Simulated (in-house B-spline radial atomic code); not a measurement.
# Ne⁺: highest level by several methods

Aim: see how far minus the highest orbital energy of Ne⁺ stands from its tabulated ionisation energy, method by method.

The numbers are computed with in-house B-spline radial atomic code version 1 (non-relativistic, several functionals, spin-polarised; spherical all-electron atom at the radial basis limit), except any that are marked as measured or tabulated.

**Experimental background.**

From NIST Atomic Spectra Database: ionisation energy of Ne⁺ 40.963 eV.

The runs below are set against these values where they give the same quantity.

### 1 What is computed

| Quantity | Value |
| --- | --- |
| element | neon (Z = 10) |
| charge | +1 |
| electrons | 9 |
| configuration | [He] 2s2 2p5 |
| nucleus | point |

Outer shells as boxes (Hund's rule):

[He] 2s2 2p5
```
[He] core
2s [↑↓]
2p [↑↓][↑↓][↑ ]
```

Where spins are not typed, each open shell is filled with up spins first.

### 2 AM05, a GGA

Settings, as recorded:

```ini
Z = 10
electrons = 9.0
configuration = [He] 2s2 2p5
hamiltonian = nr
method = am05
spin_polarised = True
```

Results of the run (chosen fields of its result record, rounded):

```text
status: converged
scf [iteration, energy, orbital gradient]:
  - [1, -125.571374922, 0.214]
  - [2, -126.514690903, 0.209]
  - [3, -127.471270597, 0.0386]
  - [4, -127.511327208, 0.00585]
  - [5, -127.511655853, 0.00339]
  - [6, -127.511976199, 0.00024]
  - [7, -127.511977563, 1.61e-05]
  - [8, -127.511977566, 1.45e-06]
  - [9, -127.511977566, 5.8e-08]
energy [hartree]: {"total": -127.511977566, "kinetic": 127.103300054, "nuclear": -302.058530108, "coulomb": 58.698671028, "xc": -11.2554185402}
orbitals [hartree, bohr; first row names the columns]:
  - ["name", "occ", "eps", "<r>", "<r^2>", "<1/r>", "r_max", "density_at_nucleus", "spin_orbit_zeta"]
  - ["1s up", 1.0, -31.166526, 0.15878, 0.034004, 9.5689, 0.10323, 291.34, "-"]
  - ["1s down", 1.0, -31.131977, 0.15859, 0.033916, 9.5772, 0.10318, 291.8, "-"]
  - ["2s up", 1.0, -2.0602483, 0.86453, 0.90193, 1.6905, 0.67384, 17.756, "-"]
  - ["2s down", 1.0, -1.987975, 0.87255, 0.92023, 1.6737, 0.67718, 17.357, "-"]
  - ["2p up", 3.0, -1.2173678, 0.87529, 0.989, 1.5488, 0.60076, "-", 0.0028319]
  - ["2p down", 2.0, -1.141786, 0.89393, 1.0363, 1.5245, 0.60769, "-", 0.0027413]
sum_r [bohr^k]: {"-1": 30.20585, "1": 6.468212, "2": 6.92963}
density_at_nucleus [bohr^-3]: 618.2569
spin_density_at_nucleus [bohr^-3]: -0.066673
mass_velocity [hartree]: -0.6526104
darwin [hartree]: 0.5171536
radius_at_0.001 [bohr]: 2.628
radius_enclosing [bohr]: {"0.5": 0.6494, "0.9": 1.361, "0.99": 2.218}
slater [hartree]:
  F0(2s up,2s up): 1.0524
  F0(2s up,2s down): 1.0477
  F0(2s up,2p up): 1.0515
  G1(2s up,2p up): 0.63413
  F0(2s up,2p down): 1.0417
  F0(2s down,2s down): 1.0432
  F0(2s down,2p up): 1.0467
  F0(2s down,2p down): 1.037
  G1(2s down,2p down): 0.62552
  F0(2p up,2p up): 1.0598
  F2(2p up,2p up): 0.47571
  F0(2p up,2p down): 1.0494
  F2(2p up,2p down): 0.47001
  F0(2p down,2p down): 1.0393
  F2(2p down,2p down): 0.46453
```

Wall time 0.1 s (1 thread, shared host).

radius_at_0.001 is where the density falls to 0.001 electrons per bohr³.

Radial density 4πr²n(r) and radial functions P(r) = rR(r):

```
r (bohr)    4πr²n  2s down  2p down
 0.00818   0.4414   0.1113   0.0020
  0.0112   0.7791   0.1477   0.0036
  0.0153    1.340   0.1935   0.0066
  0.0209    2.236   0.2494   0.0120
  0.0286    3.592   0.3148   0.0216
  0.0391    5.452   0.3847   0.0384
  0.0535    7.679   0.4490   0.0671
  0.0732    9.769   0.4888   0.1146
   0.100    10.85   0.4758   0.1890
   0.137    10.13   0.3738   0.3007
   0.187    7.824   0.1556   0.4515
   0.256    5.582  -0.1845   0.6367
   0.350    5.311  -0.5888   0.8258
   0.478    6.757  -0.9400   0.9677
   0.654    7.549  -1.1009   1.0028
   0.895    6.049  -0.9990   0.8986
    1.22    3.286  -0.7043   0.6829
    1.67    1.120  -0.3685   0.4216
    2.29   0.2179  -0.1330   0.1995
    3.13  0.02167  -0.0302   0.0675
```

Clear maxima of the radial density (full grid of the record): 0.10, 0.65 bohr.

### 3 SCAN, a meta-GGA

Settings, as recorded:

```ini
Z = 10
electrons = 9.0
configuration = [He] 2s2 2p5
hamiltonian = nr
method = scan,scan
spin_polarised = True
```

Result record:

```text
status: converged
iterations: 8
energy [hartree]: {"total": -128.125072109, "kinetic": 127.860835646, "nuclear": -302.970400899, "coulomb": 58.8950753112, "xc": -11.9105821667}
orbitals [hartree, bohr; first row names the columns]:
  - ["name", "occ", "eps", "<r>"]
  - ["1s up", 1.0, -31.60421, 0.15821]
  - ["1s down", 1.0, -31.557793, 0.15794]
  - ["2s up", 1.0, -2.1645135, 0.8582]
  - ["2s down", 1.0, -2.0719897, 0.86839]
  - ["2p up", 3.0, -1.2602323, 0.86936]
  - ["2p down", 2.0, -1.1590421, 0.89287]
sum_r [bohr^k]: {"-1": 30.29704, "1": 6.436563, "2": 6.839795}
```

Run time: 0.21 s. Hardware: 1 thread, shared host.

Meta-GGA runs start from a PBE run whose iterations are not counted.

### 4 LDA (VWN5)

Settings, as recorded:

```ini
Z = 10
electrons = 9.0
configuration = [He] 2s2 2p5
hamiltonian = nr
method = lda,vwn
spin_polarised = True
```

Result record:

```text
status: converged
iterations: 9
energy [hartree]: {"total": -127.418114181, "kinetic": 126.961542858, "nuclear": -301.911619868, "coulomb": 58.6872926285, "xc": -11.1553297992}
orbitals [hartree, bohr; first row names the columns]:
  - ["name", "occ", "eps", "<r>"]
  - ["1s up", 1.0, -31.150495, 0.15899]
  - ["1s down", 1.0, -31.112383, 0.15883]
  - ["2s up", 1.0, -2.0596154, 0.86658]
  - ["2s down", 1.0, -1.9893182, 0.87451]
  - ["2p up", 3.0, -1.2259555, 0.87568]
  - ["2p down", 2.0, -1.1536978, 0.89329]
sum_r [bohr^k]: {"-1": 30.19116, "1": 6.472519, "2": 6.944598}
```

It took 0.04 s on 1 thread, shared host.

### 5 RPBE, a GGA

Settings, as recorded:

```ini
Z = 10
electrons = 9.0
configuration = [He] 2s2 2p5
hamiltonian = nr
method = rpbe,pbe
spin_polarised = True
```

Result record:

```text
status: converged
iterations: 9
energy [hartree]: {"total": -128.152675118, "kinetic": 127.882068595, "nuclear": -302.906038924, "coulomb": 58.7955507119, "xc": -11.9242555009}
orbitals [hartree, bohr; first row names the columns]:
  - ["name", "occ", "eps", "<r>"]
  - ["1s up", 1.0, -31.348767, 0.15812]
  - ["1s down", 1.0, -31.318607, 0.15795]
  - ["2s up", 1.0, -2.0771288, 0.86071]
  - ["2s down", 1.0, -2.0032475, 0.86851]
  - ["2p up", 3.0, -1.2191573, 0.87612]
  - ["2p down", 2.0, -1.143418, 0.89439]
sum_r [bohr^k]: {"-1": 30.2906, "1": 6.462455, "2": 6.92756}
```

Wall time 0.06 s (1 thread, shared host).

### 6 r2SCAN, a meta-GGA

Settings, as recorded:

```ini
Z = 10
electrons = 9.0
configuration = [He] 2s2 2p5
hamiltonian = nr
method = r2scan
spin_polarised = True
```

Result record:

```text
status: converged
iterations: 9
energy [hartree]: {"total": -128.107880453, "kinetic": 127.842302389, "nuclear": -302.92949563, "coulomb": 58.86991302, "xc": -11.8906002323}
orbitals [hartree, bohr; first row names the columns]:
  - ["name", "occ", "eps", "<r>"]
  - ["1s up", 1.0, -31.605324, 0.15818]
  - ["1s down", 1.0, -31.56143, 0.15793]
  - ["2s up", 1.0, -2.160965, 0.85856]
  - ["2s down", 1.0, -2.0678353, 0.86892]
  - ["2p up", 3.0, -1.2588815, 0.87009]
  - ["2p down", 2.0, -1.1589143, 0.8931]
sum_r [bohr^k]: {"-1": 30.29295, "1": 6.440054, "2": 6.847326}
```

It took 0.15 s on 1 thread, shared host.

### 7 Hartree-Fock

Settings, as recorded:

```ini
Z = 10
electrons = 9.0
configuration = [He] 2s2 2p5
hamiltonian = nr
method = hf
spin_polarised = True
```

Result record:

```text
status: converged
iterations: 10
energy [hartree]: {"total": -127.819064904, "kinetic": 127.819065494, "nuclear": -302.956339562, "coulomb": 58.4158348529, "exact_exchange": -11.097625689}
orbitals [hartree, bohr; first row names the columns]:
  - ["name", "occ", "eps", "<r>"]
  - ["1s up", 1.0, -33.642955, 0.15774]
  - ["1s down", 1.0, -33.581719, 0.1574]
  - ["2s up", 1.0, -2.7331884, 0.85294]
  - ["2s down", 1.0, -2.5056139, 0.86827]
  - ["2p up", 3.0, -1.6515021, 0.86775]
  - ["2p down", 2.0, -1.5414365, 0.88809]
sum_r [bohr^k]: {"-1": 30.29563, "1": 6.415798, "2": 6.760358}
```

It took 0.08 s on 1 thread, shared host.

### 8 All methods side by side

| method | rung | total energy (hartree) | −ε highest (eV) | −ε less tabulated (eV) |
| --- | --- | --- | --- | --- |
| LDA (VWN5) | LDA | -127.4181 | 31.394 (2p down) | -9.569 |
| AM05 | GGA | -127.5120 | 31.070 (2p down) | -9.893 |
| RPBE | GGA | -128.1527 | 31.114 (2p down) | -9.849 |
| SCAN | meta-GGA | -128.1251 | 31.539 (2p down) | -9.424 |
| r2SCAN | meta-GGA | -128.1079 | 31.536 (2p down) | -9.427 |
| Hartree-Fock | Hartree-Fock | -127.8191 | 41.945 (2p down) | +0.982 |

What this shows: Against the tabulated ionisation energy, 40.963 ± 4e-05 eV (measured; NIST Atomic Spectra Database), the best here is Hartree-Fock (+0.982 eV) and the worst AM05 (-9.893 eV, or 24 %). Mean absolute error by rung: LDA 9.57 eV, GGA 9.87 eV, meta-GGA 9.43 eV, Hartree-Fock 0.98 eV. Open shells are averaged (over orientations, and over spins where the run is restricted), while tables refer to the lowest levels. Every semilocal functional puts the level too high: its potential dies off too fast far from the nucleus, because each electron partly repels itself. A difference of total energies usually does far better than −ε.

Members of this set that are not shown: 4 used exact exchange with fractional occupations of an open shell, which is unsound here.

What each method cost (CPU seconds, one thread, shared host; runs marked * also made radial tables):

| method | CPU time | miss (eV) |
| --- | --- | --- |
| LDA (VWN5)* | 0.04 s | -9.569 |
| RPBE* | 0.06 s | -9.849 |
| AM05* | 0.07 s | -9.893 |
| Hartree-Fock* | 0.08 s | +0.982 |
| SCAN* | 0.12 s | -9.424 |
| r2SCAN* | 0.12 s | -9.427 |
